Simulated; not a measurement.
# ZrS: a closer look at a trial structure, part 2 of 2

Aim: for this structure of ZrS, see whether it has a gap, which orbitals make up the states near it and how charge is shared, tighten the relaxation and test it by its phonons.

DFT PBE, scalar-relativistic, plane waves, PAW. Earlier steps stand in the parts before.

## (4) Tight relaxation for the response runs, on the response runs' mesh and smearing

The input, input.yaml:

```yaml
crystal:
  lattice:
    - [1.8482556086, 1.0670908732, 3.0185013423]
    - [-1.8482556086, 1.0670908732, 3.0185013423]
    - [0.0, -2.1341817463, 3.0185013423]
  atoms:
    - { symbol: Zr, position: [0.5, 0.5, 0.5] }
    - { symbol: S, position: [0.0, 0.0, 0.0] }
basis:
  ecutwfc: 420
kpoints:
  mp_grid: { grid: [18, 18, 18] }
hamiltonian:
  xc: pbe
scf:
  occupations: { method: fermi_dirac, width: 0.15 }
output:
  forces: true
  stress: true
  eigenvalues: true
relax:
  adjacent_minimum: "off"
  f_tol: 0.001
  max_steps: 60
  cell: { stress_tol: 0.01 }
```

The run is started by

```console
> dft run input.yaml --threads 1 --pin off --max-ram 2048MiB --backend cpu --events-out ev --progress --plain --runs-dir out
```

Output:

```text
Warning: RAYON_NUM_THREADS=1 ignored (pool sized by the plan → 1); use --threads N
band count auto-derived: 14 (N_el = 18.0; filled up to band 9; 13 by the electrons, moments and atoms)
Engine: dft, aarch64-unknown-linux-gnu
Pseudopotentials: kind: paw
Pseudopotential: Zr, paw, valence charge 12, recommended cutoff 420 eV (normal), Zr.paw
Pseudopotential: S, paw, valence charge 6, recommended cutoff 420 eV (normal), S.paw
Functional definition: PBE
  parameter kappa = 0.804
  parameter beta = 0.06672455060314922
  exchange = pbe_x(kappa = kappa, mu = beta*pi^2/3)
  correlation = pbe_c(beta = beta)
Crystal: 2 atoms, lattice volume = 35.720 Å³
Basis set: ecut = 420 eV, 725 PW (Γ), exchange–correlation on 50×50×50 points (8 copies of the dense FFT grid, shifted against one another)
Bands: 14, of which v1, the nominal top of the filled ones, is band 9 counted from 1 (8 counted from 0)
Symmetry: 12 space group operations
Space group: R-3m (ITA 166), of the structure as read, at distance tolerance 3.3e-5 Å
k-points: 580 of 5832
Non-local potential: Zr, projectors of the file, l = 0: 3, l = 1: 2, l = 2: 2, l = 3: 2
Non-local potential: S, projectors of the file, l = 0: 2, l = 1: 2, l = 2: 2
PAW form: soft (Blöchl's): semilocal exchange-correlation on the pseudo side does not see the compensation charge
PAW one-centre angular grid: Zr, 590 points (default); XC on 64 Gauss nodes
PAW one-centre angular grid: S, 110 points (default); XC on 64 Gauss nodes
Initial density: superposition of atomic densities (neutral atoms: chi_scale 0, normalization atom), corrected by the library's trained network
Initial wavefunctions: pseudopotential atomic-orbital guess
Functional: x = pbe(κ = 0.804, μ = 0.2195149727645171), c = pbe(β = 0.06672455060314922)
SCF iter   1: F=—  HF=-5088.736283 eV  |F-HF|=—  |Δ(HF+E_count)|=         —  Δρ=1.58e-3  dr2=6.21e-4  ethr=1.77e-3  ⟨swp⟩=5.2  Hψ=44347  notcnv=0
preconditioner: auto → Kerker (q_TF=auto, 2.434 Å⁻¹)  [metal: Δε(μ)=0.029 eV  Ē_g=9.372 eV  σ=0.150 eV  W_gap=0.05  n_scr=14 (ndim 8)  ℏωp=19.6 eV  f_vac=0.000  D(μ)=1.33/eV (n_scr^D=14)]
SCF iter   2: F=—  HF=-5088.733826 eV  |F-HF|=—  |Δ(HF+E_count)|=   2.46e-3  Δρ=8.94e-4  dr2=2.10e-4  ethr=3.45e-6  ⟨swp⟩=2.1  Hψ=16917  notcnv=0
SCF iter   3: F=—  HF=-5088.733938 eV  |F-HF|=—  |Δ(HF+E_count)|=   1.11e-4  Δρ=2.67e-4  dr2=1.96e-5  ethr=1.17e-6  ⟨swp⟩=2.8  Hψ=13316  notcnv=0
SCF iter   4: F=—  HF=-5088.733919 eV  |F-HF|=—  |Δ(HF+E_count)|=   1.85e-5  Δρ=6.15e-5  dr2=8.92e-7  ethr=1.09e-7  ⟨swp⟩=2.8  Hψ=12568  notcnv=0
iter 5 did not close the SCF: its close was put off for the readings that it lacked (scf_convergence_deferred on its scf_iter line)
SCF iter   5: F=-5088.733919 eV  HF=-5088.733919 eV  |F-HF|=1.13e-8  |Δ(HF+E_count)|=   4.64e-7  Δρ=1.05e-5  dr2=3.56e-8  ethr=4.95e-9  ⟨swp⟩=2.0  Hψ=13359  notcnv=0
SCF iter   6: F=-5088.733919 eV  HF=-5088.733919 eV  |F-HF|=1.07e-9  |Δ(HF+E_count)|=   1.44e-8  Δρ=2.35e-6  dr2=1.13e-9  ethr=1.98e-10  ⟨swp⟩=2.0  Hψ=27202  notcnv=0
SCF 1 converged in 6 iterations: F = -5088.733919 eV  dr2 = 1.13e-9
relax step   1: F+E_penalty+E_count = -5088.73391946 eV  Δ(F+E_penalty+E_count) = +0.000e0 eV  max|allowed force component| = 7.802e-30 eV/Å  Δτ_max = 0.0000 Å  P = +0.295 GPa  Ω = 35.720 Å³  (6 SCF iters, dr2 threshold 1.00e-7 eV, accepted)
Crystal: 2 atoms, lattice volume = 35.842 Å³
Initial density: handed on by an earlier stage of this run
Initial wavefunctions: those handed on with the density
iter 1 solved again at ethr=1.01e-8 eV; its pass at ethr=3.10e-3 eV (dr2=1.82e-6 eV) is discarded
SCF iter   1: F=—  HF=-5088.733974 eV  |F-HF|=—  |Δ(HF+E_count)|=         —  Δρ=6.63e-5  dr2=1.33e-6  ethr=1.01e-8  ⟨swp⟩=2.0  Hψ=49714  notcnv=0
preconditioner: auto → Kerker (q_TF=auto, 2.432 Å⁻¹)  [metal: Δε(μ)=0.027 eV  Ē_g=9.341 eV  σ=0.150 eV  W_gap=0.04  n_scr=14 (ndim 8)  ℏωp=19.6 eV  f_vac=0.000  D(μ)=1.34/eV (n_scr^D=14)]
SCF iter   2: F=—  HF=-5088.733950 eV  |F-HF|=—  |Δ(HF+E_count)|=   2.41e-5  Δρ=4.22e-5  dr2=6.14e-7  ethr=7.42e-9  ⟨swp⟩=1.0  Hψ=8120  notcnv=0
SCF iter   3: F=-5088.733950 eV  HF=-5088.733950 eV  |F-HF|=1.35e-9  |Δ(HF+E_count)|=   7.24e-8  Δρ=8.12e-6  dr2=3.00e-8  ethr=1.11e-9  ⟨swp⟩=3.0  Hψ=28233  notcnv=0
SCF 2 converged in 3 iterations: F = -5088.733950 eV  dr2 = 3.00e-8
relax step   2: F+E_penalty+E_count = -5088.73395029 eV  Δ(F+E_penalty+E_count) = -3.083e-5 eV  max|allowed force component| = 1.578e-30 eV/Å  Δτ_max = 0.0000 Å  P = -0.159 GPa  Ω = 35.842 Å³  energy of the carried Pulay correction = -2.065e-5 eV  (3 SCF iters, dr2 threshold 2.00e-7 eV, accepted)
Crystal: 2 atoms, lattice volume = 35.799 Å³
iter 1 solved again at ethr=5.52e-10 eV; its pass at ethr=3.10e-3 eV (dr2=9.94e-8 eV) is discarded
SCF iter   1: F=—  HF=-5088.734003 eV  |F-HF|=—  |Δ(HF+E_count)|=         —  Δρ=1.95e-5  dr2=7.34e-8  ethr=5.52e-10  ⟨swp⟩=3.0  Hψ=54452  notcnv=0
preconditioner: auto → Kerker (q_TF=auto, 2.433 Å⁻¹)  [metal: Δε(μ)=0.026 eV  Ē_g=9.349 eV  σ=0.150 eV  W_gap=0.04  n_scr=14 (ndim 8)  ℏωp=19.6 eV  f_vac=0.000  D(μ)=1.33/eV (n_scr^D=14)]
SCF iter   2: F=-5088.733979 eV  HF=-5088.733979 eV  |F-HF|=1.43e-8  |Δ(HF+E_count)|=   2.38e-5  Δρ=1.16e-5  dr2=3.13e-8  ethr=3.54e-10  ⟨swp⟩=2.5  Hψ=24227  notcnv=0
SCF 3 converged in 2 iterations: F = -5088.733979 eV  dr2 = 3.13e-8
relax step   3: F+E_penalty+E_count = -5088.73397898 eV  Δ(F+E_penalty+E_count) = -2.869e-5 eV  max|allowed force component| = 4.207e-30 eV/Å  Δτ_max = 0.0000 Å  P = -0.001 GPa  Ω = 35.799 Å³  energy of the carried Pulay correction = -1.341e-5 eV  (2 SCF iters, dr2 threshold 6.38e-8 eV, accepted)
Initial wavefunctions: pseudopotential atomic-orbital guess (no wavefunctions were taken with the density)
iter 1 solved again at ethr=3.02e-7 eV; its pass at ethr=3.10e-3 eV (dr2=5.44e-5 eV) is discarded
SCF iter   1: F=—  HF=-5088.734015 eV  |F-HF|=—  |Δ(HF+E_count)|=         —  Δρ=1.20e-5  dr2=3.31e-8  ethr=3.02e-7  ⟨swp⟩=2.8  Hψ=64299  notcnv=0
eigensolver tolerance schedule: the retry pair's looser diagonalisation over-reported the residual by 1641.00 of it (diagonalisation noise at 0.19 of the residual, at the tolerance the schedule requests for it); recorded, not acted on — ethr = c·dr2/N_el stays at c = 1.0e-1
SCF iter   2: F=—  HF=-5088.733991 eV  |F-HF|=—  |Δ(HF+E_count)|=   2.38e-5  Δρ=7.25e-6  dr2=1.35e-8  ethr=1.84e-10  ⟨swp⟩=2.1  Hψ=13498  notcnv=0
SCF iter   3: F=—  HF=-5088.733991 eV  |F-HF|=—  |Δ(HF+E_count)|=   3.23e-9  Δρ=1.57e-6  dr2=1.08e-9  ethr=7.51e-11  ⟨swp⟩=2.0  Hψ=11451  notcnv=0
SCF iter   4: F=—  HF=-5088.733991 eV  |F-HF|=—  |Δ(HF+E_count)|=  1.37e-10  Δρ=5.01e-7  dr2=9.04e-11  ethr=5.98e-12  ⟨swp⟩=2.8  Hψ=13128  notcnv=0
SCF iter   5: F=—  HF=-5088.733991 eV  |F-HF|=—  |Δ(HF+E_count)|=  2.09e-11  Δρ=1.80e-7  dr2=1.31e-11  ethr=5.02e-13 (applied; sched 1.00e-12)  ⟨swp⟩=2.9  Hψ=14366  notcnv=0
SCF iter   6: F=-5088.733991 eV  HF=-5088.733991 eV  |F-HF|=9.09e-13  |Δ(HF+E_count)|=    0.00e0  Δρ=4.84e-8  dr2=6.92e-13  ethr=1.00e-12  ⟨swp⟩=3.1  Hψ=33205  notcnv=0
SCF 4 converged in 6 iterations: F = -5088.733991 eV  dr2 = 6.92e-13
relax step   4: F+E_penalty+E_count = -5088.73399110 eV  Δ(F+E_penalty+E_count) = -1.212e-5 eV  max|allowed force component| = 4.996e-30 eV/Å  Δτ_max = 0.0000 Å  P = -0.001 GPa  Ω = 35.799 Å³  stress off target by 1.04e-3 GPa  SCF on the basis re-selected at this cell (its energy is not comparable with the rows above)  (6 SCF iters)
basis re-selected at this cell: Δ(F+E_penalty+E_count) = -1.212e-5 eV, ΔP = +0.000 GPa vs the last step (what re-selecting the basis moved, of the pressure what is left beyond the Pulay correction that the steps carried, after the strain that the cell walked since its last selection, with what the two solves' SCF thresholds leave and, on support functions, any second-order correction that the steps lacked; it is no measure of the basis error at this ecutwfc). This SCF's stress stands 1.04e-3 GPa from its target on what of the cell is left free (relax.cell.stress_tol is 1.00e-2 GPa) and its largest allowed force component is 5.00e-30 eV/Å (relax.f_tol is 1.00e-3 eV/Å): within both
SCF converged after 6 iterations
Free energy (F): -5088.733991 eV
Harris-Foulkes:  -5088.733991 eV  (|F-HF|=9.09e-13)
Internal energy: -5088.634824 eV  (E = F + TS)
E sigma→0 (E₀):  -5088.684407 eV
Entropy (-TS):   -0.099167 eV (-49.584 meV/atom)
Fermi energy:    14.771514 eV
--- Per-component energies (eV) ---
  E_band       = -69.504938
  E_kinetic    = 444.995191
  E_local      = -693.059328  (includes V_loc(G=0)·N_el)
  E_nonlocal   = 107.770066
  E_hartree    = 218.870791
  E_xc         = -261.096042
  E_vxc        = -281.661265  (∫ρ·V_xc dr)
  E_paw        = -3554.428842  (= ΣΔE_a)
  E_vpaw       = -85.291224  (= ΣTr[D̂ρ^β])
  E_aug_tail   = 0.000027  (compensation charges beyond the density's cutoff)
  E_ewald      = -1351.686688
  E_smearing   = -0.099167  (= −TS)
  E_closure    = 0.000000  (closes the sum)
  Σ components = -5088.733991   (vs F -5088.733991, Δ=0.00e0)
--- Forces (eV/Å), atoms counted from 1 ---
  atom   1  Zr    -0.00000000     0.00000000    -0.00000000
  atom   2  S     -0.00000000     0.00000000     0.00000000
  max |Σ_I F_I| component: 8.41e-30 eV/Å
--- Stress (GPa, compression-positive) ---
       -0.000311       0.000000       0.000000
        0.000000      -0.000311      -0.000000
        0.000000      -0.000000      -0.001043
  P = ⅓ Tr σ = -0.0006 GPa (-0.006 kbar)
--- Band table (eV; the first three rows and the last of 580) ---
  k-point 0: bands = ["-35.1931", "-13.1617", "-13.1617", "-13.1617", "-1.1294", "11.2281", "11.2282", "11.2282", "13.4160", "13.4162", "13.4162", "14.0968", "14.0968", "16.7272"]
  k-point 1: bands = ["-35.1922", "-13.1731", "-13.1627", "-13.1627", "-1.0894", "10.9748", "11.0602", "11.0602", "13.4916", "13.4918", "13.5192", "14.3114", "14.3114", "16.9118"]
  k-point 2: bands = ["-35.1899", "-13.2055", "-13.1654", "-13.1654", "-0.9723", "10.3774", "10.6758", "10.6759", "13.6784", "13.6785", "13.7197", "14.8729", "14.8729", "17.4122"]
  k-point 579: bands = ["-35.1658", "-13.5199", "-13.1930", "-13.1930", "0.4459", "6.7148", "8.7678", "8.7678", "16.2680", "16.2680", "16.5889", "16.7009", "20.4540", "20.4540"]
--- Relaxed structure (3 steps of the walk, 3 accepted, 1 SCFs on fresh bases) ---
  F+E_penalty+E_count = -5088.73399110 eV   max|allowed force component| = 4.996e-30 eV/Å   (the final SCF, on the basis selected at the relaxed cell)
  cell:  # Å, volume = 35.7992 Å³
    - [1.8496824770644833, 1.0679146760651912, 3.0205619505211474]
    - [-1.8496824770644833, 1.0679146760651912, 3.0205619505211474]
    - [4.4269896082192375e-33, -2.135829352080348, 3.020561950538837]
  atoms:
    - { symbol: Zr, position: [0.5, 0.5, 0.5000000000000001] }
    - { symbol: S, position: [-3.5487696328457494e-35, 3.813166064165226e-35, -2.4362684239475722e-36] }
```

Run time: 54 s. Hardware: 1 thread of Arm Neoverse V2, shared host; peak memory 0.56 GiB.

Relaxation path:

| step | energy from step 1 (eV/cell) | largest force component (eV/Å) | pressure (GPa) | volume (Å³) |
| --- | --- | --- | --- | --- |
| 1 | 0.0000 | 0.0000 | 0.29 | 35.72 |
| 2 | 0.0000 | 0.0000 | -0.16 | 35.84 |
| 3 | -0.0001 | 0.0000 | 0.00 | 35.80 |
| 4 | -0.0001 | 0.0000 | 0.00 | 35.80 |

Step 1 is the start. Step 4 repeats the geometry before it on a plane-wave basis chosen anew for that cell, so its energy need not be comparable with the rows above.

Lengths and angles in the start's conventional setting:

|  | before | after | change |
| --- | --- | --- | --- |
| a (Å) | 5.228 | 5.232 | +0.1 % |
| b (Å) | 5.228 | 5.232 | +0.1 % |
| c (Å) | 5.228 | 5.232 | +0.1 % |
| volume (Å³/atom) | 17.86 | 17.90 | +0.2 % |
| shortest distance (Å) | 2.614 | 2.616 | +0.1 % |
| space group (0.01 Å) | Fm-3m | Fm-3m | same |

## (5) Changing settings: basis.precision f64, mp_grid.shift [0.5, 0.5, 0.5], eigensolver.kind davidson, n_extra_bands 16

The input, input.yaml:

```yaml
crystal:
  lattice:
    - [1.8496824771, 1.0679146761, 3.0205619505]
    - [-1.8496824771, 1.0679146761, 3.0205619505]
    - [0.0, -2.1358293521, 3.0205619505]
  atoms:
    - { symbol: Zr, position: [0.5, 0.5, 0.5] }
    - { symbol: S, position: [0.0, 0.0, 0.0] }
basis:
  ecutwfc: 420
  precision: f64
kpoints:
  mp_grid: { grid: [18, 18, 18], shift: [0.5, 0.5, 0.5] }
hamiltonian:
  xc: pbe
scf:
  occupations: { method: fermi_dirac, width: 0.15 }
  eigensolver: { kind: davidson }
  n_extra_bands: 16
output:
  forces: true
  eigenvalues: true
  stress: true
```

The run is started by

```console
> dft run input.yaml --threads 1 --pin off --max-ram 2048MiB --backend cpu --events-out ev --progress --plain --runs-dir out
```

Output (excerpt; [...] marks lines left out):

```text
Warning: 36 symmetry operations that the atoms keep within the bar at which the run's group was sought (crystal.symmetry.tolerance 1.0e-5, or twice it) were not taken beside the 12 unitary ones that the detection took (of a slab, those that keep its plane). If the more symmetric cell is [...]
Warning: RAYON_NUM_THREADS=1 ignored (pool sized by the plan → 1); use --threads N
scf.n_extra_bands = 16 over 9 filled bands (N_el = 18.0): the run solves 25 bands
[...]
[... 4 set-up lines as earlier in the session ...]
[...]
Crystal: 2 atoms, lattice volume = 35.799 Å³
Basis set: ecut = 420 eV, 725 PW (Γ), exchange–correlation on 50×50×50 points (8 copies of the dense FFT grid, shifted against one another)
Bands: 25, of which v1, the nominal top of the filled ones, is band 9 counted from 1 (8 counted from 0)
[... 1 set-up line as earlier in the session ...]
[...]
k-points: 570 of 5832
[...]
SCF iter   1: F=—  HF=-5088.734454 eV  |F-HF|=—  |Δ(HF+E_count)|=         —  Δρ=1.54e-3  dr2=5.95e-4  ethr=1.77e-3  ⟨swp⟩=8.0  Hψ=69804  notcnv=0
[...]
SCF iter   6: F=-5088.733860 eV  HF=-5088.733860 eV  |F-HF|=1.53e-10  |Δ(HF+E_count)|=   6.76e-9  Δρ=9.30e-7  dr2=1.97e-10  ethr=4.48e-11  ⟨swp⟩=3.0  Hψ=21786  notcnv=0
the search or the solves at the SCF's close seem to have found levels that the self-consistency loop had missed (the run counts 2). By its estimate they hold under 1e-12 electrons; where the run keeps them, the occupations were computed again with them
[...]
SCF converged after 6 iterations
Free energy (F): -5088.733860 eV
[...]
E sigma→0 (E₀):  -5088.684106 eV
Entropy (-TS):   -0.099509 eV (-49.755 meV/atom)
Fermi energy:    14.771288 eV
[...]
--- Forces (eV/Å), atoms counted from 1 ---
  atom   1  Zr    -0.00000000     0.00000000     0.00000000
  atom   2  S     -0.00000000     0.00000000     0.00000000
[...]
--- Stress (GPa, compression-positive) ---
        0.004396       0.000000       0.000000
        0.000000       0.004396      -0.000000
        0.000000      -0.000000      -0.000539
  P = ⅓ Tr σ = 0.0028 GPa (0.028 kbar)
--- Band table (eV; the first three rows and the last of 570) ---
[... band rows left out ...]
[...]
```

Wall time 26 s (1 thread of Arm Neoverse V2, shared host); peak memory 0.52 GiB.

```
    run     ending  energy change  pressure (GPa)  gap (eV)  force (eV/Å)  cycles  time
 step 4  converged              0             0.0      0.00          0.00      17  54 s
variant  converged  +0.1 meV/atom             0.0      0.00          0.00       6  26 s
```

Changing the arithmetic precision, k-point mesh, solver and band count leaves the energy as it was (+0.1 meV/atom).

## (6) Linear response at Γ

The input, input.yaml:

```yaml
crystal:
  lattice:
    - [1.8496824771, 1.0679146761, 3.0205619505]
    - [-1.8496824771, 1.0679146761, 3.0205619505]
    - [0.0, -2.1358293521, 3.0205619505]
  atoms:
    - { symbol: Zr, position: [0.5, 0.5, 0.5] }
    - { symbol: S, position: [0.0, 0.0, 0.0] }
basis:
  ecutwfc: 420
kpoints:
  mp_grid: { grid: [18, 18, 18] }
hamiltonian:
  xc: pbe
scf:
  occupations: { method: fermi_dirac, width: 0.15 }
output:
  eigenvalues: true
phonons:
  method: dfpt
  eigenvectors: true
```

The run is started by

```console
> dft run input.yaml --threads 1 --pin off --max-ram 2048MiB --backend cpu --events-out ev --progress --plain --runs-dir out
```

Output:

```text
Warning: 36 symmetry operations that the atoms keep within the bar at which the run's group was sought (crystal.symmetry.tolerance 1.0e-5, or twice it) were not taken beside the 12 unitary ones that the detection took (of a slab, those that keep its plane). If the more symmetric cell is meant, write the vectors of crystal.lattice to more decimals, or, with the positions in fractional coordinates, give it by lengths and angles (which lays the cell in the standard orientation, to which the deck's other Cartesian keys then refer), with the lengths that are meant to be equal typed equal, the angles likewise, and each angle that the symmetry fixes typed at its exact value (of a frozen-density pass: in the run whose state it reads). The detection then takes those 36 too, where the atoms keep them as a group. The lattice (crystal.lattice as typed, or as saved on a frozen-density pass laid at its state's geometry) misses each of them by more than the tolerance, the farthest off changing a squared length by the fraction 2.7e-5. The run does not impose them: its cell is that one, or, where this deck is also told that its lattice was moved onto its group, that cell laid onto the operations that were taken. If the cell is strained on purpose, what lies past the tolerance is rightly left out.
Warning: RAYON_NUM_THREADS=1 ignored (pool sized by the plan → 1); use --threads N
band count auto-derived: 14 (N_el = 18.0; filled up to band 9; 13 by the electrons, moments and atoms)
[... 9 set-up lines as earlier in the session ...]
Crystal: 2 atoms, lattice volume = 35.799 Å³
Basis set: ecut = 420 eV, 725 PW (Γ), exchange–correlation on 50×50×50 points (8 copies of the dense FFT grid, shifted against one another)
Bands: 14, of which v1, the nominal top of the filled ones, is band 9 counted from 1 (8 counted from 0)
[... 1 set-up line as earlier in the session ...]
k-points: 1550 of 5832 (irreducible under 2 space group operations, time reversal used)
[... 8 set-up lines as earlier in the session ...]
SCF iter   1: F=—  HF=-5088.736344 eV  |F-HF|=—  |Δ(HF+E_count)|=         —  Δρ=1.59e-3  dr2=6.25e-4  ethr=1.77e-3  ⟨swp⟩=5.2  Hψ=118716  notcnv=0
preconditioner: auto → Kerker (q_TF=auto, 2.433 Å⁻¹)  [metal: Δε(μ)=0.030 eV  Ē_g=9.358 eV  σ=0.150 eV  W_gap=0.05  n_scr=14 (ndim 8)  ℏωp=19.6 eV  f_vac=0.000  D(μ)=1.33/eV (n_scr^D=14)]
SCF iter   2: F=—  HF=-5088.733873 eV  |F-HF|=—  |Δ(HF+E_count)|=   2.47e-3  Δρ=8.91e-4  dr2=2.06e-4  ethr=3.47e-6  ⟨swp⟩=2.0  Hψ=45052  notcnv=0
SCF iter   3: F=—  HF=-5088.733985 eV  |F-HF|=—  |Δ(HF+E_count)|=   1.12e-4  Δρ=2.76e-4  dr2=2.11e-5  ethr=1.15e-6  ⟨swp⟩=2.8  Hψ=35516  notcnv=0
SCF iter   4: F=—  HF=-5088.733991 eV  |F-HF|=—  |Δ(HF+E_count)|=   5.80e-6  Δρ=6.10e-5  dr2=8.82e-7  ethr=1.17e-7  ⟨swp⟩=2.8  Hψ=33846  notcnv=0
SCF iter   5: F=—  HF=-5088.733991 eV  |F-HF|=—  |Δ(HF+E_count)|=   4.27e-7  Δρ=1.05e-5  dr2=3.56e-8  ethr=4.90e-9  ⟨swp⟩=2.0  Hψ=35614  notcnv=0
SCF iter   6: F=—  HF=-5088.733991 eV  |F-HF|=—  |Δ(HF+E_count)|=   1.45e-8  Δρ=2.37e-6  dr2=1.15e-9  ethr=1.98e-10  ⟨swp⟩=2.8  Hψ=35566  notcnv=0
SCF iter   7: F=—  HF=-5088.733991 eV  |F-HF|=—  |Δ(HF+E_count)|=   1.20e-9  Δρ=5.00e-7  dr2=5.70e-11  ethr=6.40e-12  ⟨swp⟩=2.3  Hψ=31897  notcnv=0
SCF iter   8: F=-5088.733991 eV  HF=-5088.733991 eV  |F-HF|=1.82e-12  |Δ(HF+E_count)|=  5.46e-11  Δρ=8.41e-8  dr2=2.20e-12  ethr=1.00e-12  ⟨swp⟩=5.1  Hψ=79885  notcnv=0
SCF 1 converged in 8 iterations: F = -5088.733991 eV  dr2 = 2.20e-12
DFPT response loops at Γ: preconditioner auto → Kerker (q_TF=auto, 2.433 Å⁻¹) (partly filled bands, converged f_vac=0.000); β = 1.00, the filter's whole step (`scf.mixing.beta` (0.50) is not read by the response loops under this deck's `scf.mixing.preconditioner`; to damp them name `kerker` or `kerker_dos`, under which they read `scf.mixing.beta`, and type it under 1.00, their step now; both keys bind the ground state too); Broyden in place of MSR1
the run's response loops start from zero, take more passes and end by a threshold: the memory limit or budget leaves too little room for the subspace of the ground state's own states beside the solves, or none could be made (phonons.method)
```

Run time: 7.6 min. Hardware: 1 thread of Arm Neoverse V2, shared host.

The run hit its time limit, so its numbers aren't used.

## (7) Results

What follows sums up all 2 parts.

```
                 quantity                 value
                      gap          none (metal)
states at the Fermi level  1.35 per eV per cell
            Bader charges   Zr +1.59, S -1.59 e
```

In words: There is no gap at this level. Of the projected weight within 0.25 eV of the Fermi level, the largest part is Zr 4d (88 %). Bader charges reach 1.6 e, so charge transfer in this metal is strong.
